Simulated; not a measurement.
# Bi: stress in a strained cell, part 2 of 2

Bi is deformed so: equal xx and yy strain of -2 %. What stress and forces result, by LAPW, PAW and all-electron datasets made for the crystal?

DFT PBEsol; a database cell (COD). «Crystal datasets» are all-electron PAW datasets made for this crystal. The steps go on from the part before.

## (4) PAW on the default files

The input, input.yaml:

```yaml
crystal:
  lattice:
    - [3.2695544, -2.994292, 0.0]
    - [3.2695544, 2.994292, 0.0]
    - [-1.1279604, 0.0, 3.09291]
  atoms:
    - { symbol: Bi, position: [0.2518, 0.2518, 0.149] }
    - { symbol: Bi, position: [0.7482, 0.7482, 0.851] }
kpoints:
  mp_grid: { grid: [8, 8, 11] }
scf:
  occupations: { method: fermi_dirac, width: 0.05 }
hamiltonian:
  xc: pbesol
  pseudopotentials: { kind: paw }
output:
  forces: true
  stress: true
  eigenvalues: true
  efg: { contact_densities: true }
```

The run is started by

```console
> dft run input.yaml --threads 1 --pin off --max-ram 3072MiB --backend cpu --events-out ev --progress --plain --runs-dir out
```

What it wrote:

```text
Bi: output.efg is read without spin–orbit coupling, which moves field gradients at and beside such atoms by some per cent and up to a factor of two; PAW files take it under magnetization.noncollinear and magnetization.spin_orbit
Engine: dft
Pseudopotentials: kind: paw
Pseudopotential: Bi, paw, valence charge 15, recommended cutoff 420 eV (normal)
Functional definition: PBEsol
  exchange = pbesol_x
  correlation = pbesol_c
Crystal: 2 atoms, lattice volume = 60.559 Å³
Basis set: ecut = 420 eV, 1185 PW (Γ), exchange–correlation on 60×60×48 points (8 copies of the dense FFT grid, shifted against one another)
Bands: 19, of which v1, the nominal top of the filled ones, is band 15 counted from 1 (14 counted from 0)
Symmetry: 4 space group operations
Space group: C2/m (ITA 12), of the structure as read, at distance tolerance 3.9e-5 Å
k-points: 201 of 704
Non-local potential: Bi, projectors of the file, l = 0: 2, l = 1: 2, l = 2: 2, l = 3: 2
PAW form: soft (Blöchl's): semilocal exchange-correlation on the pseudo side does not see the compensation charge
PAW frozen core: Bi, regenerated for the run's functional, and the local potential with it (the file was generated under x = pbe(κ = 0.804, μ = 0.2195149727645171), c = pbe(β = 0.06672455060314922))
PAW one-centre angular grid: Bi, 590 points (default); XC on 64 Gauss nodes
Initial density: superposition of atomic densities (neutral atoms: chi_scale 0, normalization atom), corrected by the library's trained network
Initial wavefunctions: pseudopotential atomic-orbital guess
Functional: x = pbesol(κ = 0.804, μ = 0.12345679012345678), c = pbesol(β = 0.046)
SCF iter   1: F=—  HF=-24483.910850 eV  |F-HF|=—  |Δ(HF+E_count)|=         —  Δρ=1.57e-3  dr2=1.13e-3  ethr=1.77e-3  ⟨swp⟩=6.2  Hψ=18087  notcnv=0
preconditioner: auto → Kerker (q_TF=auto, 2.427 Å⁻¹)  [metal: Δε(μ)=0.034 eV  Ē_g=20.646 eV  σ=0.050 eV  W_gap=0.17  n_scr=16 (ndim 8)  ℏωp=26.1 eV  f_vac=0.000  D(μ)=0.90/eV (n_scr^D=4)]
SCF iter   2: F=—  HF=-24483.909612 eV  |F-HF|=—  |Δ(HF+E_count)|=   1.24e-3  Δρ=1.02e-3  dr2=5.16e-4  ethr=3.78e-6  ⟨swp⟩=2.6  Hψ=8640  notcnv=0
SCF iter   3: F=—  HF=-24483.909521 eV  |F-HF|=—  |Δ(HF+E_count)|=   9.09e-5  Δρ=4.38e-4  dr2=7.64e-5  ethr=1.72e-6  ⟨swp⟩=2.0  Hψ=6814  notcnv=0
SCF iter   4: F=—  HF=-24483.909503 eV  |F-HF|=—  |Δ(HF+E_count)|=   1.84e-5  Δρ=1.02e-4  dr2=6.51e-6  ethr=2.55e-7  ⟨swp⟩=2.0  Hψ=6808  notcnv=0
SCF iter   5: F=—  HF=-24483.909501 eV  |F-HF|=—  |Δ(HF+E_count)|=   1.59e-6  Δρ=2.52e-5  dr2=5.48e-7  ethr=2.17e-8  ⟨swp⟩=2.6  Hψ=6955  notcnv=0
SCF iter   6: F=-24483.909501 eV  HF=-24483.909501 eV  |F-HF|=6.08e-9  |Δ(HF+E_count)|=   1.26e-7  Δρ=4.64e-6  dr2=2.16e-8  ethr=3.33e-10  ⟨swp⟩=6.8  Hψ=19619  notcnv=0
SCF 1 converged in 6 iterations: F = -24483.909501 eV  dr2 = 2.16e-8
SCF converged after 6 iterations
Free energy (F): -24483.909501 eV
Harris-Foulkes:  -24483.909501 eV  (|F-HF|=6.08e-9)
Internal energy: -24483.901835 eV  (E = F + TS)
E sigma→0 (E₀):  -24483.905668 eV
Entropy (-TS):   -0.007665 eV (-3.833 meV/atom)
Fermi energy:    11.927996 eV
--- Per-component energies (eV) ---
  E_band       = -156.250300
  E_kinetic    = 607.652386
  E_local      = -2821.318441  (includes V_loc(G=0)·N_el)
  E_nonlocal   = 1123.425215
  E_hartree    = 899.088604
  E_xc         = -301.890422
  E_vxc        = -290.074010  (∫ρ·V_xc dr)
  E_paw        = -21018.848526  (= ΣΔE_a)
  E_vpaw       = -574.113098  (= ΣTr[D̂ρ^β])
  E_aug_tail   = -0.000925  (compensation charges beyond the density's cutoff)
  E_ewald      = -2972.189230
  E_core_change = 0.179504  (= ΣΔE_core)
  E_smearing   = -0.007665  (= −TS)
  E_closure    = 0.000000  (closes the sum)
  Σ components = -24483.909501   (vs F -24483.909501, Δ=0.00e0)
--- Forces (eV/Å), atoms counted from 1 ---
  atom   1  Bi    -0.01558626    -0.00000000    -0.00444315
  atom   2  Bi     0.01558626     0.00000000     0.00444315
  max |Σ_I F_I| component: 8.67e-19 eV/Å
--- Stress (GPa, compression-positive) ---
        4.939729       0.000000       0.297874
        0.000000       3.417460      -0.000000
        0.297874      -0.000000       3.307443
  P = ⅓ Tr σ = 3.8882 GPa (38.882 kbar)
--- PAW observables at the nuclei: V_zz in 10²¹ V/m², potentials from the cell's mean, atoms counted from 1 ---
  atom   1  Bi V_zz =   -12.822644   η = 0.0509   by run symmetry: allowed
            electrostatic potential = -17833.558220 V   contact ρ = 17883931.628304 e/Å³
  atom   2  Bi V_zz =   -12.822644   η = 0.0509   by run symmetry: allowed
            electrostatic potential = -17833.558220 V   contact ρ = 17883931.628304 e/Å³
--- Band table (eV; the first three rows and the last of 201) ---
  k-point 0: bands = ["-11.1166", "-11.0219", "-10.9794", "-10.9743", "-10.8489", "-10.8049", "-10.7835", "-10.7813", "-10.7263", "-10.6054", "-1.9270", "3.1283", "8.5709", "8.8012", "14.5546", "15.6687", "15.9372", "16.2509", "16.4653"]
  k-point 1: bands = ["-11.1109", "-11.0051", "-10.9752", "-10.9513", "-10.8544", "-10.8125", "-10.7921", "-10.7872", "-10.7283", "-10.6094", "-1.8022", "3.1507", "8.6571", "8.9961", "14.1417", "14.7077", "15.5800", "15.9482", "16.2282"]
  k-point 2: bands = ["-11.0955", "-10.9638", "-10.9598", "-10.8916", "-10.8687", "-10.8341", "-10.8151", "-10.7988", "-10.7343", "-10.6210", "-1.4324", "3.2118", "8.9081", "9.5386", "11.9064", "14.0410", "15.1470", "15.4036", "16.0047"]
  k-point 200: bands = ["-10.9895", "-10.9289", "-10.9132", "-10.9044", "-10.8840", "-10.8513", "-10.7993", "-10.7896", "-10.6948", "-10.6731", "1.5638", "2.5419", "7.7228", "8.9905", "9.0570", "10.8549", "12.8293", "13.7161", "19.0300"]
```

Wall time 14 s (1 thread of Arm Neoverse V1, shared host); peak memory 0.49 GiB.

Result: pressure 3.89 GPa; no gap; largest force 0.016 eV/Å; Vzz Bi1 -12.82 (η = 0.05) (10²¹ V/m²).

## (5) All-electron PAW on datasets made for the crystal

input.yaml, as its differences from that of step 4:

```diff
@@ -14,3 +14,3 @@
   xc: pbesol
-  pseudopotentials: { kind: paw }
+  pseudopotentials: { kind: all_electron, datasets: crystal }
 output:
```

The run is started by

```console
> dft run input.yaml --threads 1 --pin off --max-ram 3072MiB --backend cpu --events-out ev --progress --plain --runs-dir out
```

What it wrote:

```text
hamiltonian.pseudopotentials.datasets: crystal makes datasets for this crystal and solves the spheres of its atoms anew in each pass: cutoff 260.0 eV, the density's 1040.0 eV; for an error of 0.50 meV an atom under PBE, 1.0 meV for the cell; an energy difference from a run of another recipe may be off by several times the error for the cell, under r2SCAN by more, where some 0.1 meV an atom stays at smaller errors; Bi in spheres of 1.376 Å, 15 of its electrons in bands
Bi: output.efg is read without spin–orbit coupling, which moves field gradients at and beside such atoms by some per cent and up to a factor of two; PAW files take it under magnetization.noncollinear and magnetization.spin_orbit
Engine: dft
Pseudopotentials: kind: all_electron
Pseudopotential: Bi, paw, valence charge 15, recommended cutoff 260 eV (normal), Koelling and Harmon's equation, gaussian nucleus
Functional definition: PBEsol
  exchange = pbesol_x
  correlation = pbesol_c
Crystal: 2 atoms, lattice volume = 60.559 Å³
Basis set: ecut = 260 eV, 573 PW (Γ), exchange–correlation on 48×48×36 points (8 copies of the dense FFT grid, shifted against one another)
Bands: 19, of which v1, the nominal top of the filled ones, is band 15 counted from 1 (14 counted from 0)
Symmetry: 4 space group operations
Space group: C2/m (ITA 12), of the structure as read, at distance tolerance 3.9e-5 Å
k-points: 201 of 704
Non-local potential: Bi, projectors of the file, l = 0: 1, l = 1: 1, l = 2: 2
PAW form: soft (Blöchl's): semilocal exchange-correlation on the pseudo side does not see the compensation charge
PAW one-centre angular grid: Bi, 590 points (default); XC on its mesh's 1809 points in the sphere
Initial density: superposition of atomic densities (neutral atoms: chi_scale 0, normalization atom)
Initial wavefunctions: pseudopotential atomic-orbital guess
Functional: x = pbesol(κ = 0.804, μ = 0.12345679012345678), c = pbesol(β = 0.046)
iter 1 solved again at ethr=1.82e-4 eV; its pass at ethr=1.00e-1 eV (dr2=5.46e-2 eV) is discarded
SCF iter   1: F=—  HF=-1171102.858904 eV  |F-HF|=—  |Δ(HF+E_count)|=         —  Δρ=9.56e-3  dr2=5.37e-2  ethr=1.82e-4  ⟨swp⟩=5.5  Hψ=22518  notcnv=0
preconditioner: auto → Kerker (q_TF=auto, 2.427 Å⁻¹)  [metal: Δε(μ)=0.034 eV  Ē_g=20.498 eV  σ=0.050 eV  W_gap=0.17  n_scr=16 (ndim 8)  ℏωp=26.1 eV  f_vac=0.000  D(μ)=0.90/eV (n_scr^D=4)]
SCF iter   2: F=—  HF=-1171102.843432 eV  |F-HF|=—  |Δ(HF+E_count)|=   1.55e-2  Δρ=6.47e-3  dr2=2.50e-2  ethr=1.79e-4  ⟨swp⟩=2.2  Hψ=7020  notcnv=0  defer=22
iter 3 solved again at ethr=3.85e-6 eV; its pass at ethr=8.34e-5 eV (dr2=1.15e-3 eV) is discarded
SCF iter   3: F=—  HF=-1171102.832344 eV  |F-HF|=—  |Δ(HF+E_count)|=   1.11e-2  Δρ=1.35e-3  dr2=1.11e-3  ethr=3.85e-6  ⟨swp⟩=2.0  Hψ=16601  notcnv=0  defer=3
SCF iter   4: F=—  HF=-1171102.832015 eV  |F-HF|=—  |Δ(HF+E_count)|=   3.29e-4  Δρ=6.82e-4  dr2=2.76e-4  ethr=3.70e-6  ⟨swp⟩=2.0  Hψ=6891  notcnv=0  defer=1
SCF iter   5: F=—  HF=-1171102.832013 eV  |F-HF|=—  |Δ(HF+E_count)|=   1.49e-6  Δρ=1.14e-4  dr2=6.39e-6  ethr=9.20e-7  ⟨swp⟩=3.0  Hψ=8889  notcnv=0  defer=1
SCF iter   6: F=—  HF=-1171102.832016 eV  |F-HF|=—  |Δ(HF+E_count)|=   2.57e-6  Δρ=3.53e-5  dr2=6.65e-7  ethr=2.13e-8  ⟨swp⟩=2.3  Hψ=6962  notcnv=0  defer=1
SCF iter   7: F=—  HF=-1171102.832016 eV  |F-HF|=—  |Δ(HF+E_count)|=   2.33e-8  Δρ=9.44e-6  dr2=7.08e-8  ethr=2.22e-9  ⟨swp⟩=3.0  Hψ=7538  notcnv=0
SCF iter   8: F=-1171102.832016 eV  HF=-1171102.832016 eV  |F-HF|=2.10e-9  |Δ(HF+E_count)|=   1.86e-8  Δρ=3.88e-6  dr2=1.11e-8  ethr=2.36e-10  ⟨swp⟩=3.0  Hψ=7547  notcnv=0
SCF 1 converged in 8 iterations: F = -1171102.832016 eV  dr2 = 1.11e-8
  Residual-converged pass: ⟨swp⟩=3.0  Hψ=9451  notcnv=0  max |occ|·‖R‖ = 5.0e-6 eV (tolerance 5.3e-6 eV)  dr2=1.10e-8  dr2_onsite=3.52e-9  max |Δocc| = 2.4e-10
SCF converged after 8 iterations
Free energy (F): -1171102.832016 eV
Harris-Foulkes:  -1171102.832016 eV  (|F-HF|=2.10e-9)
Internal energy: -1171102.824355 eV  (E = F + TS)
E sigma→0 (E₀):  -1171102.828185 eV
Entropy (-TS):   -0.007662 eV (-3.831 meV/atom)
Past the cutoff: the bands carry plane waves up to 1.75 times it, of which those up to 1.5 times it add -0.000318 eV an atom, each by itself; the spheres take 0.000699 eV an atom off the energy for waves past 1.75 times it
By the cutoff:   a pressure is off by up to 0.008 GPa (1.2 times the spheres' own share and the shells' term, over an atom's volume, and 0.004 GPa: a bound that held against runs at twice the plane waves)
Past the cutoffs: a stress includes 0.0006 GPa for waves and charges beyond them, in addition to the slope of what the spheres take
In the spheres:  the bands' charges fall short by 1.4e-6 e at most (sound up to 1e-3)
Fermi energy:    16.161850 eV
--- Per-component energies (eV) ---
  The terms above E_closure are by the made datasets' own strengths, without shells solved beside the bands.
--- Forces (eV/Å), atoms counted from 1 ---
  atom   1  Bi    -0.01530775    -0.00000000    -0.00403963
  atom   2  Bi     0.01530775     0.00000000     0.00403963
  max |Σ_I F_I| component: 1.73e-18 eV/Å
--- Stress (GPa, compression-positive) ---
        4.966112       0.000000       0.300518
        0.000000       3.443906      -0.000000
        0.300518      -0.000000       3.331646
  P = ⅓ Tr σ = 3.9139 GPa (39.139 kbar)
--- PAW observables at the nuclei: V_zz in 10²¹ V/m², potentials from the cell's mean, atoms counted from 1 ---
  atom   1  Bi V_zz =   -12.859937   η = 0.0497   by run symmetry: allowed
            electrostatic potential = -17830.310776 V   contact ρ = 17871086.320360 e/Å³
  atom   2  Bi V_zz =   -12.859937   η = 0.0497   by run symmetry: allowed
            electrostatic potential = -17830.310776 V   contact ρ = 17871086.320360 e/Å³
--- Band table (eV; the first three rows and the last of 201) ---
  k-point 0: bands = ["-6.8912", "-6.7953", "-6.7537", "-6.7477", "-6.6217", "-6.5800", "-6.5564", "-6.5563", "-6.5009", "-6.3806", "2.3073", "7.3634", "12.8050", "13.0341", "18.7894", "19.9015", "20.1707"]
  k-point 1: bands = ["-6.8855", "-6.7785", "-6.7495", "-6.7247", "-6.6271", "-6.5875", "-6.5649", "-6.5623", "-6.5029", "-6.3846", "2.4321", "7.3857", "12.8912", "13.2291", "18.3756", "18.9425", "19.8128"]
  k-point 2: bands = ["-6.8700", "-6.7381", "-6.7333", "-6.6652", "-6.6414", "-6.6090", "-6.5878", "-6.5738", "-6.5089", "-6.3962", "2.8020", "7.4467", "13.1422", "13.7716", "16.1405", "18.2747", "19.3816"]
  k-point 200: bands = ["-6.7632", "-6.7014", "-6.6884", "-6.6795", "-6.6567", "-6.6260", "-6.5738", "-6.5647", "-6.4678", "-6.4482", "5.7986", "6.7767", "11.9566", "13.2244", "13.2912", "15.0885", "17.0641"]
```

Run time: 24 s. Hardware: 1 thread of Arm Neoverse V1, shared host; peak memory 0.62 GiB.

Read from it: pressure 3.91 GPa; no gap; largest force 0.016 eV/Å; Vzz Bi1 -12.86 (η = 0.05) (10²¹ V/m²).

## (6) Side by side

Stress (GPa, compression positive):

```
          method    xx    yy    zz    yz    xz    xy
            LAPW  4.97  3.44  3.33  0.00  0.30  0.00
             PAW  4.94  3.42  3.31  0.00  0.30  0.00
crystal datasets  4.97  3.44  3.33  0.00  0.30  0.00
```

Forces (eV/Å):

```csv
atom,LAPW x,LAPW y,LAPW z,PAW x,PAW y,PAW z,crystal datasets x,crystal datasets y,crystal datasets z
Bi1,-0.015,0.000,-0.004,-0.016,0.000,-0.004,-0.015,0.000,-0.004
Bi2,0.015,0.000,0.004,0.016,0.000,0.004,0.015,0.000,0.004
```

| method | pressure (GPa) | largest force (eV/Å) | Vzz Bi1 (10²¹ V/m²) | SCF cycles, all passes |
| --- | --- | --- | --- | --- |
| LAPW | 3.91 | 0.016 | – | 6 |
| PAW | 3.89 | 0.016 | -12.82 | 6 |
| crystal datasets | 3.91 | 0.016 | -12.86 | 8 |

## (7) Summary of results

This closing draws on all 2 parts.

```
                                 quantity                                           value
                                 pressure  LAPW 3.91, PAW 3.89, crystal datasets 3.91 GPa
largest shear or deviatoric stress (LAPW)                                        1.05 GPa
```

What this shows: The largest part of the stress beyond the pressure is 1.05 GPa in size, in the xx component; the atoms are carried along and not relaxed. No run of the undeformed cell stands beside it, so the pressure holds what the given cell had before the change. PAW: stress within 0.03 GPa of LAPW. Crystal datasets: stress within 0.01 GPa of LAPW. Spin-orbit coupling is left out, though the cell holds Bi; in elements this heavy it can shift bands and gaps by tenths of an eV.
